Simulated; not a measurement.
# LuP: one candidate of a structure search, part 2 of 2

Where does this trial cell of LuP go when cell and atoms are let free?

DFT PBE, scalar-relativistic, plane waves, PAW. The steps go on from the part before.

## 4. Final relaxation

The end of the coarse run is made exact in the group found at a tolerance of 0.06 Å and reduced to its primitive cell, now 2 atoms.

input.yaml reads:

```yaml
crystal:
  lattice:
    - [3.4574476189, 0.0, 0.0]
    - [0.0, 3.4574476189, 0.0]
    - [0.0, 0.0, 3.2777347942]
  atoms:
    - { symbol: Lu, position: [0.5, 0.5, 0.0] }
    - { symbol: P, position: [0.0, 0.0, 0.5] }
basis:
  ecutwfc: 420
kpoints:
  mp_grid: { grid: [16, 16, 16] }
hamiltonian:
  xc: pbe
scf:
  occupations: { method: gaussian, width: 0.1 }
output:
  forces: true
  stress: true
  eigenvalues: true
relax:
  adjacent_minimum: "off"
  f_tol: 0.01
  max_steps: 80
  cell: { stress_tol: 0.05 }
```

The run is started by

```sh
> dft run input.yaml --threads 1 --pin off --max-ram 2048MiB --backend cpu --events-out ev --progress --plain --runs-dir out
```

The program printed:

```text
Warning: RAYON_NUM_THREADS=1 ignored (pool sized by the plan → 1); use --threads N
Engine: dft, x86_64-unknown-linux-gnu
Pseudopotentials: kind: paw
Pseudopotential: Lu, paw, valence charge 25, recommended cutoff 420 eV (normal), Lu.paw
Pseudopotential: P, paw, valence charge 5, recommended cutoff 420 eV (normal), P.paw
Functional definition: PBE
  parameter kappa = 0.804
  parameter beta = 0.06672455060314922
  exchange = pbe_x(kappa = kappa, mu = beta*pi^2/3)
  correlation = pbe_c(beta = beta)
Crystal: 2 atoms, lattice volume = 39.182 Å³
Basis set: ecut = 420 eV, 751 PW (Γ), exchange–correlation on 48×48×48 points (8 copies of the dense FFT grid, shifted against one another)
Bands: 19, of which v1, the nominal top of the filled ones, is band 15 counted from 1 (14 counted from 0)
Symmetry: 16 space group operations
Space group: P4/mmm (ITA 123), of the structure as read, at distance tolerance 3.4e-5 Å
k-points: 405 of 4096
Non-local potential: Lu, projectors of the file, l = 0: 3, l = 1: 2, l = 2: 2, l = 3: 3
Non-local potential: P, projectors of the file, l = 0: 2, l = 1: 2, l = 2: 2
PAW form: soft (Blöchl's): semilocal exchange-correlation on the pseudo side does not see the compensation charge
PAW one-centre angular grid: Lu, 590 points (default); XC on 64 Gauss nodes
PAW one-centre angular grid: P, 110 points (default); XC on 64 Gauss nodes
Initial density: superposition of atomic densities (neutral atoms: chi_scale 0, normalization atom), corrected by the library's trained network
Initial wavefunctions: pseudopotential atomic-orbital guess
Functional: x = pbe(κ = 0.804, μ = 0.2195149727645171), c = pbe(β = 0.06672455060314922)
SCF iter   1: F=—  HF=-15490.066107 eV  |F-HF|=—  |Δ(HF+E_count)|=         —  Δρ=3.85e-3  dr2=8.11e-3  ethr=1.77e-3  ⟨swp⟩=5.4  Hψ=43126  notcnv=0
preconditioner: auto → Kerker (q_TF=auto, 2.610 Å⁻¹)  [metal: Δε(μ)=0.034 eV  Ē_g=12.768 eV  σ=0.100 eV  W_gap=0.19  n_scr=10 (ndim 8)  ℏωp=31.4 eV  f_vac=0.000  D(μ)=0.77/eV (n_scr^D=4)]
SCF iter   2: F=—  HF=-15490.062863 eV  |F-HF|=—  |Δ(HF+E_count)|=   3.24e-3  Δρ=2.16e-3  dr2=2.85e-3  ethr=2.70e-5  ⟨swp⟩=2.2  Hψ=17569  notcnv=0
SCF iter   3: F=—  HF=-15490.062631 eV  |F-HF|=—  |Δ(HF+E_count)|=   2.32e-4  Δρ=1.55e-3  dr2=7.28e-4  ethr=9.48e-6  ⟨swp⟩=3.0  Hψ=16657  notcnv=0
SCF iter   4: F=—  HF=-15490.062455 eV  |F-HF|=—  |Δ(HF+E_count)|=   1.77e-4  Δρ=5.22e-4  dr2=7.83e-5  ethr=2.43e-6  ⟨swp⟩=2.7  Hψ=15352  notcnv=0
SCF iter   5: F=—  HF=-15490.062462 eV  |F-HF|=—  |Δ(HF+E_count)|=   7.98e-6  Δρ=1.40e-4  dr2=6.04e-6  ethr=2.61e-7  ⟨swp⟩=2.6  Hψ=15475  notcnv=0
SCF iter   6: F=—  HF=-15490.062462 eV  |F-HF|=—  |Δ(HF+E_count)|=   9.54e-8  Δρ=3.18e-5  dr2=1.85e-7  ethr=2.01e-8  ⟨swp⟩=2.4  Hψ=15341  notcnv=0
SCF iter   7: F=-15490.062462 eV  HF=-15490.062462 eV  |F-HF|=2.74e-9  |Δ(HF+E_count)|=   7.73e-8  Δρ=6.65e-6  dr2=1.12e-8  ethr=3.33e-10  ⟨swp⟩=9.1  Hψ=51803  notcnv=0
SCF 1 converged in 7 iterations: F = -15490.062462 eV  dr2 = 1.12e-8
relax step   1: F+E_penalty+E_count = -15490.06246247 eV  Δ(F+E_penalty+E_count) = +0.000e0 eV  max|allowed force component| = 2.587e-28 eV/Å  Δτ_max = 0.0000 Å  P = -0.037 GPa  Ω = 39.182 Å³  (7 SCF iters, dr2 threshold 1.00e-7 eV, accepted)
Crystal: 2 atoms, lattice volume = 39.126 Å³
Initial density: handed on by an earlier stage of this run
Initial wavefunctions: those handed on with the density
iter 1 solved again at ethr=4.19e-5 eV; its pass at ethr=3.10e-3 eV (dr2=1.26e-2 eV) is discarded
SCF iter   1: F=—  HF=-15490.081566 eV  |F-HF|=—  |Δ(HF+E_count)|=         —  Δρ=5.21e-3  dr2=1.30e-2  ethr=4.19e-5  ⟨swp⟩=2.7  Hψ=69312  notcnv=0
preconditioner: auto → none  [metal: Δε(μ)=0.004 eV  Ē_g=12.783 eV  σ=0.100 eV  W_gap=0.02  n_scr=6 (ndim 8)  ℏωp=31.4 eV  f_vac=0.000  D(μ)=0.77/eV (n_scr^D=6)]
SCF iter   2: F=—  HF=-15490.078226 eV  |F-HF|=—  |Δ(HF+E_count)|=   3.34e-3  Δρ=2.01e-3  dr2=1.28e-3  ethr=4.19e-5  ⟨swp⟩=2.0  Hψ=12240  notcnv=0
SCF iter   3: F=—  HF=-15490.078128 eV  |F-HF|=—  |Δ(HF+E_count)|=   9.84e-5  Δρ=9.89e-4  dr2=4.37e-4  ethr=4.26e-6  ⟨swp⟩=3.4  Hψ=18592  notcnv=0
SCF iter   4: F=—  HF=-15490.078044 eV  |F-HF|=—  |Δ(HF+E_count)|=   8.35e-5  Δρ=4.05e-4  dr2=4.21e-5  ethr=1.46e-6  ⟨swp⟩=3.0  Hψ=18989  notcnv=0
SCF iter   5: F=—  HF=-15490.078044 eV  |F-HF|=—  |Δ(HF+E_count)|=   2.60e-7  Δρ=1.49e-4  dr2=5.44e-6  ethr=1.40e-7  ⟨swp⟩=3.5  Hψ=20603  notcnv=0
SCF iter   6: F=-15490.078044 eV  HF=-15490.078044 eV  |F-HF|=1.89e-8  |Δ(HF+E_count)|=   1.45e-7  Δρ=1.92e-5  dr2=6.67e-8  ethr=6.67e-10  ⟨swp⟩=9.4  Hψ=69679  notcnv=0
SCF 2 converged in 6 iterations: F = -15490.078044 eV  dr2 = 6.67e-8
relax step   2: F+E_penalty+E_count = -15490.07804392 eV  Δ(F+E_penalty+E_count) = -1.558e-2 eV  max|allowed force component| = 9.318e-30 eV/Å  Δτ_max = 0.0000 Å  P = +0.413 GPa  Ω = 39.126 Å³  energy of the carried Pulay correction = +1.296e-5 eV  (6 SCF iters, dr2 threshold 2.00e-7 eV, accepted)
Crystal: 2 atoms, lattice volume = 39.540 Å³
iter 1 solved again at ethr=3.10e-6 eV; its pass at ethr=3.10e-3 eV (dr2=9.30e-4 eV) is discarded
SCF iter   1: F=—  HF=-15490.077562 eV  |F-HF|=—  |Δ(HF+E_count)|=         —  Δρ=1.49e-3  dr2=8.38e-4  ethr=3.10e-6  ⟨swp⟩=3.8  Hψ=69943  notcnv=0
preconditioner: auto → Kerker (q_TF=auto, 2.606 Å⁻¹)  [metal: Δε(μ)=0.003 eV  Ē_g=12.782 eV  σ=0.100 eV  W_gap=0.02  n_scr=14 (ndim 8)  ℏωp=31.2 eV  f_vac=0.000  D(μ)=0.79/eV (n_scr^D=6)]
SCF iter   2: F=—  HF=-15490.077421 eV  |F-HF|=—  |Δ(HF+E_count)|=   1.41e-4  Δρ=9.10e-4  dr2=3.50e-4  ethr=2.79e-6  ⟨swp⟩=2.3  Hψ=12689  notcnv=0
SCF iter   3: F=—  HF=-15490.077383 eV  |F-HF|=—  |Δ(HF+E_count)|=   3.76e-5  Δρ=2.72e-4  dr2=2.45e-5  ethr=1.17e-6  ⟨swp⟩=3.1  Hψ=17765  notcnv=0
SCF iter   4: F=—  HF=-15490.077326 eV  |F-HF|=—  |Δ(HF+E_count)|=   5.66e-5  Δρ=1.39e-4  dr2=4.57e-6  ethr=8.16e-8  ⟨swp⟩=4.1  Hψ=21259  notcnv=0
SCF iter   5: F=—  HF=-15490.077326 eV  |F-HF|=—  |Δ(HF+E_count)|=   8.78e-8  Δρ=5.44e-5  dr2=1.02e-6  ethr=1.52e-8  ⟨swp⟩=3.4  Hψ=18588  notcnv=0
SCF iter   6: F=—  HF=-15490.077325 eV  |F-HF|=—  |Δ(HF+E_count)|=   7.42e-7  Δρ=2.88e-5  dr2=2.60e-7  ethr=3.40e-9  ⟨swp⟩=3.6  Hψ=18393  notcnv=0
SCF iter   7: F=-15490.077325 eV  HF=-15490.077325 eV  |F-HF|=9.46e-8  |Δ(HF+E_count)|=   2.69e-8  Δρ=1.68e-5  dr2=7.58e-8  ethr=6.67e-10  ⟨swp⟩=9.5  Hψ=53201  notcnv=0
SCF 3 converged in 7 iterations: F = -15490.077325 eV  dr2 = 7.58e-8
relax step   3: F+E_penalty+E_count = -15490.07732531 eV  Δ(F+E_penalty+E_count) = +7.186e-4 eV  max|allowed force component| = 8.934e-29 eV/Å  Δτ_max = 0.0000 Å  P = -0.554 GPa  Ω = 39.540 Å³  energy of the carried Pulay correction = -1.107e-4 eV  (7 SCF iters, dr2 threshold 2.00e-7 eV, rejected (line search))
Crystal: 2 atoms, lattice volume = 39.299 Å³
iter 1 solved again at ethr=1.79e-6 eV; its pass at ethr=3.10e-3 eV (dr2=5.38e-4 eV) is discarded
SCF iter   1: F=—  HF=-15490.078822 eV  |F-HF|=—  |Δ(HF+E_count)|=         —  Δρ=8.32e-4  dr2=2.54e-4  ethr=1.79e-6  ⟨swp⟩=4.1  Hψ=65240  notcnv=0
preconditioner: auto → none  [metal: Δε(μ)=0.029 eV  Ē_g=12.783 eV  σ=0.100 eV  W_gap=0.16  n_scr=6 (ndim 8)  ℏωp=31.3 eV  f_vac=0.000  D(μ)=0.79/eV (n_scr^D=6)]
SCF iter   2: F=—  HF=-15490.078749 eV  |F-HF|=—  |Δ(HF+E_count)|=   7.32e-5  Δρ=3.01e-4  dr2=1.91e-5  ethr=8.48e-7  ⟨swp⟩=2.1  Hψ=13204  notcnv=0
SCF iter   3: F=—  HF=-15490.078747 eV  |F-HF|=—  |Δ(HF+E_count)|=   1.43e-6  Δρ=9.93e-5  dr2=2.16e-6  ethr=6.36e-8  ⟨swp⟩=2.6  Hψ=15827  notcnv=0
SCF iter   4: F=—  HF=-15490.078749 eV  |F-HF|=—  |Δ(HF+E_count)|=   1.46e-6  Δρ=5.00e-5  dr2=6.36e-7  ethr=7.19e-9  ⟨swp⟩=3.4  Hψ=19480  notcnv=0
SCF iter   5: F=—  HF=-15490.078749 eV  |F-HF|=—  |Δ(HF+E_count)|=   1.15e-7  Δρ=2.09e-5  dr2=2.49e-7  ethr=2.12e-9  ⟨swp⟩=3.2  Hψ=18379  notcnv=0
SCF iter   6: F=—  HF=-15490.078749 eV  |F-HF|=—  |Δ(HF+E_count)|=   4.39e-8  Δρ=5.97e-6  dr2=9.62e-9  ethr=8.29e-10  ⟨swp⟩=2.7  Hψ=13429  notcnv=0
SCF iter   7: F=—  HF=-15490.078749 eV  |F-HF|=—  |Δ(HF+E_count)|=  6.62e-10  Δρ=1.73e-6  dr2=3.72e-10  ethr=3.21e-11  ⟨swp⟩=3.2  Hψ=19142  notcnv=0
SCF iter   8: F=-15490.078749 eV  HF=-15490.078749 eV  |F-HF|=9.09e-12  |Δ(HF+E_count)|=  2.26e-10  Δρ=2.02e-7  dr2=1.15e-11  ethr=1.00e-12  ⟨swp⟩=9.1  Hψ=70907  notcnv=0
SCF 4 converged in 8 iterations: F = -15490.078749 eV  dr2 = 1.15e-11
relax step   4: F+E_penalty+E_count = -15490.07874852 eV  Δ(F+E_penalty+E_count) = -7.046e-4 eV  max|allowed force component| = 7.731e-29 eV/Å  Δτ_max = 0.0000 Å  P = +0.009 GPa  Ω = 39.299 Å³  energy of the carried Pulay correction = -3.874e-5 eV  (8 SCF iters, accepted)
Initial wavefunctions: pseudopotential atomic-orbital guess (no wavefunctions were taken with the density)
iter 1 solved again at ethr=2.03e-8 eV; its pass at ethr=3.10e-3 eV (dr2=6.10e-6 eV) is discarded
SCF iter   1: F=—  HF=-15490.078891 eV  |F-HF|=—  |Δ(HF+E_count)|=         —  Δρ=9.05e-5  dr2=1.18e-7  ethr=2.03e-8  ⟨swp⟩=5.5  Hψ=79751  notcnv=0
preconditioner: auto → none  [metal: Δε(μ)=0.032 eV  Ē_g=12.786 eV  σ=0.100 eV  W_gap=0.18  n_scr=6 (ndim 8)  ℏωp=31.3 eV  f_vac=0.000  D(μ)=0.78/eV (n_scr^D=6)]
SCF iter   2: F=—  HF=-15490.078896 eV  |F-HF|=—  |Δ(HF+E_count)|=   5.43e-6  Δρ=4.65e-5  dr2=4.20e-8  ethr=3.92e-10  ⟨swp⟩=3.3  Hψ=19198  notcnv=0
SCF iter   3: F=—  HF=-15490.078899 eV  |F-HF|=—  |Δ(HF+E_count)|=   2.64e-6  Δρ=1.90e-5  dr2=2.63e-8  ethr=1.40e-10  ⟨swp⟩=3.0  Hψ=18069  notcnv=0
SCF iter   4: F=—  HF=-15490.078899 eV  |F-HF|=—  |Δ(HF+E_count)|=   3.66e-7  Δρ=2.93e-6  dr2=3.61e-9  ethr=8.76e-11  ⟨swp⟩=3.7  Hψ=18982  notcnv=0
SCF iter   5: F=—  HF=-15490.078899 eV  |F-HF|=—  |Δ(HF+E_count)|=   1.27e-9  Δρ=1.22e-6  dr2=5.28e-10  ethr=1.20e-11  ⟨swp⟩=2.1  Hψ=12752  notcnv=0
SCF iter   6: F=-15490.078899 eV  HF=-15490.078899 eV  |F-HF|=6.00e-11  |Δ(HF+E_count)|=  8.26e-10  Δρ=2.85e-7  dr2=1.32e-11  ethr=1.00e-12  ⟨swp⟩=8.4  Hψ=61849  notcnv=0
SCF 5 converged in 6 iterations: F = -15490.078899 eV  dr2 = 1.32e-11
relax step   5: F+E_penalty+E_count = -15490.07889918 eV  Δ(F+E_penalty+E_count) = -1.507e-4 eV  max|allowed force component| = 2.682e-29 eV/Å  Δτ_max = 0.0000 Å  P = +0.014 GPa  Ω = 39.299 Å³  stress off target by 5.36e-2 GPa  SCF on the basis re-selected at this cell (its energy is not comparable with the rows above)  (6 SCF iters)
basis re-selected at this cell: Δ(F+E_penalty+E_count) = -1.507e-4 eV, ΔP = +0.005 GPa vs the last step (what re-selecting the basis moved, of the pressure what is left beyond the Pulay correction that the steps carried, after the strain that the cell walked since its last selection, with what the two solves' SCF thresholds leave and, on support functions, any second-order correction that the steps lacked; it is no measure of the basis error at this ecutwfc). This SCF's stress stands 5.36e-2 GPa from its target on what of the cell is left free (relax.cell.stress_tol is 5.00e-2 GPa) and its largest allowed force component is 2.68e-29 eV/Å (relax.f_tol is 1.00e-2 eV/Å): not within both, so this SCF does not close the relaxation
Crystal: 2 atoms, lattice volume = 39.305 Å³
iter 1 solved again at ethr=3.19e-9 eV; its pass at ethr=3.10e-3 eV (dr2=9.58e-7 eV) is discarded
SCF iter   1: F=—  HF=-15490.078904 eV  |F-HF|=—  |Δ(HF+E_count)|=         —  Δρ=4.15e-5  dr2=6.66e-7  ethr=3.19e-9  ⟨swp⟩=3.1  Hψ=53699  notcnv=0
preconditioner: auto → none  [metal: Δε(μ)=0.038 eV  Ē_g=12.786 eV  σ=0.100 eV  W_gap=0.21  n_scr=6 (ndim 8)  ℏωp=31.3 eV  f_vac=0.000  D(μ)=0.78/eV (n_scr^D=6)]
SCF iter   2: F=—  HF=-15490.078900 eV  |F-HF|=—  |Δ(HF+E_count)|=   4.38e-6  Δρ=1.47e-5  dr2=4.44e-8  ethr=2.22e-9  ⟨swp⟩=2.0  Hψ=12194  notcnv=0
SCF iter   3: F=-15490.078900 eV  HF=-15490.078900 eV  |F-HF|=1.58e-9  |Δ(HF+E_count)|=   4.98e-9  Δρ=4.79e-6  dr2=4.99e-9  ethr=2.40e-11  ⟨swp⟩=8.7  Hψ=50424  notcnv=0
SCF 6 converged in 3 iterations: F = -15490.078900 eV  dr2 = 4.99e-9
relax step   6: F+E_penalty+E_count = -15490.07890010 eV  Δ(F+E_penalty+E_count) = -9.181e-7 eV  max|allowed force component| = 1.775e-30 eV/Å  Δτ_max = 0.0000 Å  P = -0.000 GPa  Ω = 39.305 Å³  energy of the carried Pulay correction = -1.807e-6 eV  (3 SCF iters, dr2 threshold 7.19e-9 eV, accepted)
iter 1 solved again at ethr=2.02e-8 eV; its pass at ethr=3.10e-3 eV (dr2=6.07e-6 eV) is discarded
SCF iter   1: F=—  HF=-15490.078905 eV  |F-HF|=—  |Δ(HF+E_count)|=         —  Δρ=4.71e-6  dr2=4.78e-9  ethr=2.02e-8  ⟨swp⟩=5.5  Hψ=79800  notcnv=0
preconditioner: auto → none  [metal: Δε(μ)=0.037 eV  Ē_g=12.786 eV  σ=0.100 eV  W_gap=0.21  n_scr=6 (ndim 8)  ℏωp=31.3 eV  f_vac=0.000  D(μ)=0.78/eV (n_scr^D=6)]
SCF iter   2: F=—  HF=-15490.078901 eV  |F-HF|=—  |Δ(HF+E_count)|=   3.30e-6  Δρ=2.47e-6  dr2=1.38e-9  ethr=1.59e-11  ⟨swp⟩=3.7  Hψ=20786  notcnv=0
SCF iter   3: F=—  HF=-15490.078901 eV  |F-HF|=—  |Δ(HF+E_count)|=  2.86e-10  Δρ=1.47e-6  dr2=5.83e-10  ethr=4.60e-12  ⟨swp⟩=3.4  Hψ=17535  notcnv=0
SCF iter   4: F=—  HF=-15490.078901 eV  |F-HF|=—  |Δ(HF+E_count)|=  6.18e-11  Δρ=3.31e-7  dr2=5.77e-11  ethr=1.94e-12  ⟨swp⟩=3.0  Hψ=17608  notcnv=0
SCF iter   5: F=-15490.078901 eV  HF=-15490.078901 eV  |F-HF|=3.64e-12  |Δ(HF+E_count)|=  1.46e-11  Δρ=8.07e-8  dr2=1.23e-12  ethr=1.00e-12  ⟨swp⟩=9.2  Hψ=57923  notcnv=0
SCF 7 converged in 5 iterations: F = -15490.078901 eV  dr2 = 1.23e-12
relax step   7: F+E_penalty+E_count = -15490.07890129 eV  Δ(F+E_penalty+E_count) = -1.188e-6 eV  max|allowed force component| = 6.409e-30 eV/Å  Δτ_max = 0.0000 Å  P = -0.000 GPa  Ω = 39.305 Å³  stress off target by 1.11e-3 GPa  SCF on the basis re-selected at this cell (its energy is not comparable with the rows above)  (5 SCF iters)
basis re-selected at this cell: Δ(F+E_penalty+E_count) = -1.188e-6 eV, ΔP = -0.000 GPa vs the last step (what re-selecting the basis moved, of the pressure what is left beyond the Pulay correction that the steps carried, after the strain that the cell walked since its last selection, with what the two solves' SCF thresholds leave and, on support functions, any second-order correction that the steps lacked; it is no measure of the basis error at this ecutwfc). This SCF's stress stands 1.11e-3 GPa from its target on what of the cell is left free (relax.cell.stress_tol is 5.00e-2 GPa) and its largest allowed force component is 6.41e-30 eV/Å (relax.f_tol is 1.00e-2 eV/Å): within both
SCF converged after 5 iterations
Free energy (F): -15490.078901 eV
Harris-Foulkes:  -15490.078901 eV  (|F-HF|=3.64e-12)
Internal energy: -15490.074980 eV  (E = F + TS)
E sigma→0 (E₀):  -15490.076941 eV
Entropy (-TS):   -0.003921 eV (-1.960 meV/atom)
Fermi energy:    14.270716 eV
--- Per-component energies (eV) ---
  E_band       = 46.853356
  E_kinetic    = 490.311074
  E_local      = -6993.668299  (includes V_loc(G=0)·N_el)
  E_nonlocal   = 609.486775
  E_hartree    = 2957.883939
  E_xc         = -281.254653
  E_vxc        = -321.193281  (∫ρ·V_xc dr)
  E_paw        = -7942.951240  (= ΣΔE_a)
  E_vpaw       = 346.149080  (= ΣTr[D̂ρ^β])
  E_aug_tail   = 0.000034  (compensation charges beyond the density's cutoff)
  E_ewald      = -4329.882611
  E_smearing   = -0.003921  (= −TS)
  E_closure    = 0.000000  (closes the sum)
  Σ components = -15490.078901   (vs F -15490.078901, Δ=0.00e0)
--- Forces (eV/Å), atoms counted from 1 ---
  atom   1  Lu    -0.00000000    -0.00000000     0.00000000
  atom   2  P      0.00000000    -0.00000000     0.00000000
  max |Σ_I F_I| component: 1.28e-29 eV/Å
--- Stress (GPa, compression-positive) ---
       -0.000756       0.000000       0.000000
        0.000000      -0.000756      -0.000000
        0.000000      -0.000000       0.001110
  P = ⅓ Tr σ = -0.0001 GPa (-0.001 kbar)
--- Band table (eV; the first three rows and the last of 405) ---
  k-point 0: bands = ["-42.0486", "-12.6127", "-12.6127", "-12.6126", "2.4090", "9.1730", "9.1730", "9.1730", "9.1895", "9.1895", "9.1895", "9.2308", "13.5053", "13.5053", "14.5008", "14.5008", "14.5011", "17.7321", "18.9390"]
  k-point 1: bands = ["-42.0481", "-12.6261", "-12.6114", "-12.6114", "2.4604", "9.1697", "9.1746", "9.1746", "9.1880", "9.1903", "9.1903", "9.2302", "13.1399", "13.5419", "14.4504", "14.4504", "14.6720", "18.0268", "18.9619"]
  k-point 2: bands = ["-42.0467", "-12.6643", "-12.6080", "-12.6080", "2.6117", "9.1600", "9.1785", "9.1785", "9.1839", "9.1932", "9.1932", "9.2285", "12.3536", "13.6495", "14.3112", "14.3112", "15.0585", "18.7110", "19.0284"]
  k-point 404: bands = ["-42.0116", "-12.8508", "-12.8508", "-12.8508", "6.1078", "9.1831", "9.1831", "9.1831", "9.2314", "9.2314", "9.2314", "9.3584", "9.8092", "9.8092", "9.8092", "18.0204", "18.0204", "18.0205", "21.3678"]
--- Relaxed structure (5 steps of the walk, 4 accepted, 2 SCFs on fresh bases) ---
  F+E_penalty+E_count = -15490.07890129 eV   max|allowed force component| = 6.409e-30 eV/Å   (the final SCF, on the basis selected at the relaxed cell)
  cell:  # Å, volume = 39.3046 Å³
    - [3.4000350957483487, -1.029264644697043e-33, -5.881524656593596e-34]
    - [-2.4506301064215315e-34, 3.400035095748349, -1.960504085137225e-34]
    - [-3.7172083906454396e-34, -1.8586000895278877e-34, 3.399980819589189]
  atoms:
    - { symbol: Lu, position: [0.5, 0.5, -2.937897763716568e-35] }
    - { symbol: P, position: [-2.785190343678987e-35, 1.2533356546555435e-34, 0.4999999999999999] }
```

Run time: 74 s. Hardware: 1 thread of Intel Xeon 6975P-C (Granite Rapids), shared host; peak memory 0.6 GiB.

The steps of the relaxation:

```
step  E - E(step 1) (eV/cell)  largest force component (eV/Å)  pressure (GPa)  volume (Å³)
   1                   0.0000                          0.0000           -0.04        39.18
   2                  -0.0156                          0.0000            0.41        39.13
   3                  -0.0149                          0.0000           -0.55        39.54
   4                  -0.0163                          0.0000            0.01        39.30
   5                  -0.0164                          0.0000            0.01        39.30
   6                  -0.0164                          0.0000            0.00        39.30
   7                  -0.0164                          0.0000            0.00        39.30
```

Step 1 is the start. Steps 5, 7 each repeat the geometry before them on a plane-wave basis chosen anew, so the energy can jump there without any move. Step 3 was tried and not accepted.

|  | before | after | change |
| --- | --- | --- | --- |
| a (Å) | 3.457 | 3.400 | -1.7 % |
| b (Å) | 3.457 | 3.400 | -1.7 % |
| c (Å) | 3.278 | 3.400 | +3.7 % |
| volume (Å³/atom) | 19.59 | 19.65 | +0.3 % |
| shortest distance (Å) | 2.943 | 2.945 | 0.0 % |
| space group (0.01 Å) | P4/mmm | Pm-3m | changed |

## 5. Summary of results

What follows sums up all 2 parts. Changes of volume or cell count from the first structure of part 1.

| quantity | value |
| --- | --- |
| symmetry at the end (tolerance 0.05 Å) | space group Pm-3m (No. 221) |
| conventional cell | a = 3.400 Å, b = 3.400 Å, c = 3.400 Å, α = 90.00°, β = 90.00°, γ = 90.00° |
| volume | 19.65 Å³/atom |
| energy over the elements, black P | -0.99 eV/atom |
| gap on the mesh | none (metal) |

**Reading.** The symmetry goes from space group Cmmm (No. 65) to space group Pm-3m (No. 221), and the volume per atom shrinks by 7.1 % from the first guess. It lies below the elements, which doesn't yet make it stable: competing phases were not computed in this session. No finished test with a distortion of lower symmetry is shown, so the end may be a saddle point. Spin-orbit coupling is left out for Lu.
